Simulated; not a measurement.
## Molecular dynamics of NaHF$_{2}$

Input file:

```yaml
accuracy: low
crystal:
  lattice:
    - [-3.513585, -2.028569, 4.755398]
    - [3.513585, -2.028569, 4.755398]
    - [0.0, 4.057138, 4.755398]
  atoms:
    - { symbol: Na, position: [0.0, 0.0, 0.0] }
    - { symbol: H, position: [0.5, 0.5, 0.5] }
    - { symbol: F, position: [0.5833, 0.5833, 0.5833] }
    - { symbol: F, position: [0.4167, 0.4167, 0.4167] }
    - { symbol: Na, position: [0.5, 0.5, 0.0] }
    - { symbol: H, position: [0.0, 0.0, 0.5] }
    - { symbol: F, position: [0.0833, 0.0833, 0.5833] }
    - { symbol: F, position: [0.9167, 0.9167, 0.4167] }
    - { symbol: Na, position: [0.5, 0.0, 0.5] }
    - { symbol: H, position: [0.0, 0.5, 0.0] }
    - { symbol: F, position: [0.0833, 0.5833, 0.0833] }
    - { symbol: F, position: [0.9167, 0.4167, 0.9167] }
    - { symbol: Na, position: [0.0, 0.5, 0.5] }
    - { symbol: H, position: [0.5, 0.0, 0.0] }
    - { symbol: F, position: [0.5833, 0.0833, 0.0833] }
    - { symbol: F, position: [0.4167, 0.9167, 0.9167] }
basis:
  ecutwfc: 420.0
kpoints:
  mp_grid: { grid: [2, 2, 2] }
hamiltonian:
  xc: pbe
scf:
  occupations: { method: fermi_dirac, width: 0.05 }
  lower_state_search: "off"
md:
  timestep: 0.5
  n_steps: 110
  ensemble: npt_langevin
  temperature: 1200.0
  initial_velocities: maxwell_boltzmann
  seed: 965328
  friction: 0.01
  pressure: 20.0
  fix_cell: [shape]
```

Command:

```bash
$ dft run input.yaml --threads 1 --pin off --max-ram 3072MiB --backend cpu --events-out ev --progress --plain --runs-dir out
```

It starts from an unrelaxed structure (largest force component 0.90 eV/Å).

Output, in part (step lines):

```
md step     0: t =     0.00 fs  T =  1125.0 K  F+E_penalty+E_count = -12489.72126760 eV  E_kin = 2.326680 eV  conserved = -12462.55798584 eV  P_inst = -1.2770 GPa  V = 203.3660 Å³  selection 1  (6 SCF iters)
md step     1: t =     0.50 fs  T =  1109.1 K  F+E_penalty+E_count = -12489.72057155 eV  E_kin = 2.293816 eV  conserved = -12462.55793671 eV  P_inst = -1.2469 GPa  V = 203.3437 Å³  selection 1  (7 SCF iters)
md step     2: t =     1.00 fs  T =  1119.4 K  F+E_penalty+E_count = -12489.70811611 eV  E_kin = 2.315149 eV  conserved = -12462.55811749 eV  P_inst = -1.1461 GPa  V = 203.2868 Å³  selection 1  (7 SCF iters)
md step     3: t =     1.50 fs  T =  1089.6 K  F+E_penalty+E_count = -12489.68358073 eV  E_kin = 2.253431 eV  conserved = -12462.55803567 eV  P_inst = -1.0537 GPa  V = 203.2104 Å³  selection 1  (7 SCF iters)
md step     4: t =     2.00 fs  T =  1099.6 K  F+E_penalty+E_count = -12489.64790525 eV  E_kin = 2.274074 eV  conserved = -12462.55804311 eV  P_inst = -0.8850 GPa  V = 203.1112 Å³  selection 1  (7 SCF iters)
md step     5: t =     2.50 fs  T =  1080.8 K  F+E_penalty+E_count = -12489.60204587 eV  E_kin = 2.235248 eV  conserved = -12462.55794453 eV  P_inst = -0.7112 GPa  V = 202.9839 Å³  selection 1  (6 SCF iters)
md step     6: t =     3.00 fs  T =  1025.1 K  F+E_penalty+E_count = -12489.54904929 eV  E_kin = 2.120123 eV  conserved = -12462.55776234 eV  P_inst = -0.5496 GPa  V = 202.8470 Å³  selection 1  (6 SCF iters)
md step     7: t =     3.50 fs  T =   958.6 K  F+E_penalty+E_count = -12489.49058594 eV  E_kin = 1.982594 eV  conserved = -12462.55762934 eV  P_inst = -0.3798 GPa  V = 202.7019 Å³  selection 1  (5 SCF iters)
[... lines left out ...]
```

The steps, from the saved trajectory:

| time (fs) | T (K) | potential energy less start (eV) | conserved less start (meV/atom) | P (GPa) | volume (Å³) |
| --- | --- | --- | --- | --- | --- |
| 0.0 | 1125 | 0.000 | 0.00 | -1.3 | 203.4 |
| 1.5 | 1090 | 0.038 | 0.00 | -1.1 | 203.2 |
| 3.0 | 1025 | 0.172 | 0.01 | -0.5 | 202.8 |
| 4.5 | 841 | 0.346 | 0.08 | 0.0 | 202.4 |
| 6.0 | 794 | 0.465 | 0.09 | 0.5 | 201.6 |
| 7.5 | 843 | 0.455 | 0.05 | 0.8 | 200.7 |
| 9.0 | 953 | 0.375 | 0.03 | 1.1 | 199.6 |
| 10.5 | 1046 | 0.306 | 0.00 | 1.6 | 198.4 |
| 12.0 | 1039 | 0.311 | -0.08 | 2.4 | 197.0 |
| 13.5 | 915 | 0.483 | -0.04 | 3.4 | 195.5 |
| 15.0 | 876 | 0.733 | 0.11 | 4.4 | 194.0 |
| 16.5 | 885 | 0.809 | -0.05 | 4.8 | 192.3 |
| 18.0 | 842 | 0.941 | -0.02 | 4.9 | 190.4 |
| 19.5 | 702 | 1.175 | 0.03 | 5.2 | 188.4 |
| 21.0 | 673 | 1.414 | 0.03 | 6.0 | 186.2 |
| 22.5 | 616 | 1.630 | 0.06 | 7.0 | 184.0 |
| 24.0 | 604 | 1.756 | 0.07 | 8.0 | 181.7 |
| 25.5 | 704 | 1.798 | 0.03 | 9.0 | 179.3 |
| 27.0 | 763 | 1.803 | -0.07 | 9.8 | 177.1 |
| 28.5 | 676 | 1.941 | -0.13 | 10.9 | 174.9 |
| 30.0 | 588 | 2.263 | 0.09 | 12.2 | 172.8 |
| 31.5 | 560 | 2.389 | -0.05 | 13.0 | 170.6 |
| 33.0 | 675 | 2.540 | -0.15 | 13.7 | 168.4 |
| 34.5 | 637 | 2.933 | 0.02 | 14.8 | 166.2 |
| 36.0 | 528 | 3.277 | 0.05 | 15.7 | 164.2 |
| 37.5 | 568 | 3.460 | 0.03 | 16.3 | 162.1 |
| 39.0 | 672 | 3.558 | -0.01 | 16.9 | 160.0 |
| 40.5 | 739 | 3.611 | -0.07 | 17.8 | 157.9 |
| 42.0 | 914 | 3.690 | -0.07 | 19.3 | 156.0 |
| 43.5 | 959 | 3.771 | -0.02 | 20.8 | 154.2 |
| 45.0 | 1176 | 3.757 | -0.08 | 22.3 | 152.4 |
| 46.5 | 1261 | 3.812 | -0.19 | 23.5 | 150.8 |
| 48.0 | 1215 | 4.026 | 0.11 | 24.3 | 149.3 |
| 49.5 | 1333 | 3.982 | -0.13 | 24.5 | 147.9 |
| 51.0 | 1306 | 4.095 | -0.12 | 24.9 | 146.5 |
| 52.5 | 1276 | 4.394 | 0.00 | 26.1 | 145.3 |
| 54.0 | 1245 | 4.694 | 0.04 | 27.7 | 144.1 |

All steps were run. The conserved energy stayed within 0.23 meV per atom of its start (net change 0.02 meV per atom), so the integration is sound. The mean temperature of the second half is 24 % below the set value. A run of 0.055 ps of so small a system gives no equilibrium averages. Limits of this set-up: coarse k mesh, low accuracy level. The cell's volume went from 203 to 143 Å³.

Mean squared displacements from the first frame to the last, about the centre of mass, the cell's change included: Na 0.23 Å², H 0.30 Å², F 0.29 Å².

Last frame:

```xyz
16
Lattice="-3.1265 -1.8051 4.2316 3.1265 -1.8051 4.2316 0.0000 3.6102 4.2316" Properties=species:S:1:pos:R:3
Na -0.283 -0.176 -0.047
H 0.370 0.097 6.125
F 0.161 0.130 7.322
F 0.296 -0.172 5.150
Na -0.014 -1.806 4.105
H 0.115 1.586 1.911
F 0.108 1.611 3.020
F -0.071 -1.630 9.341
Na -1.391 0.605 4.213
H 1.400 -0.751 2.209
F 1.687 -0.681 3.414
F -1.602 1.018 9.663
Na 1.553 1.033 4.303
H -1.648 -1.118 2.182
F -1.657 -1.158 3.170
F 1.364 0.801 9.446
```

The run took 7 min on 1 CPU thread of a shared host.
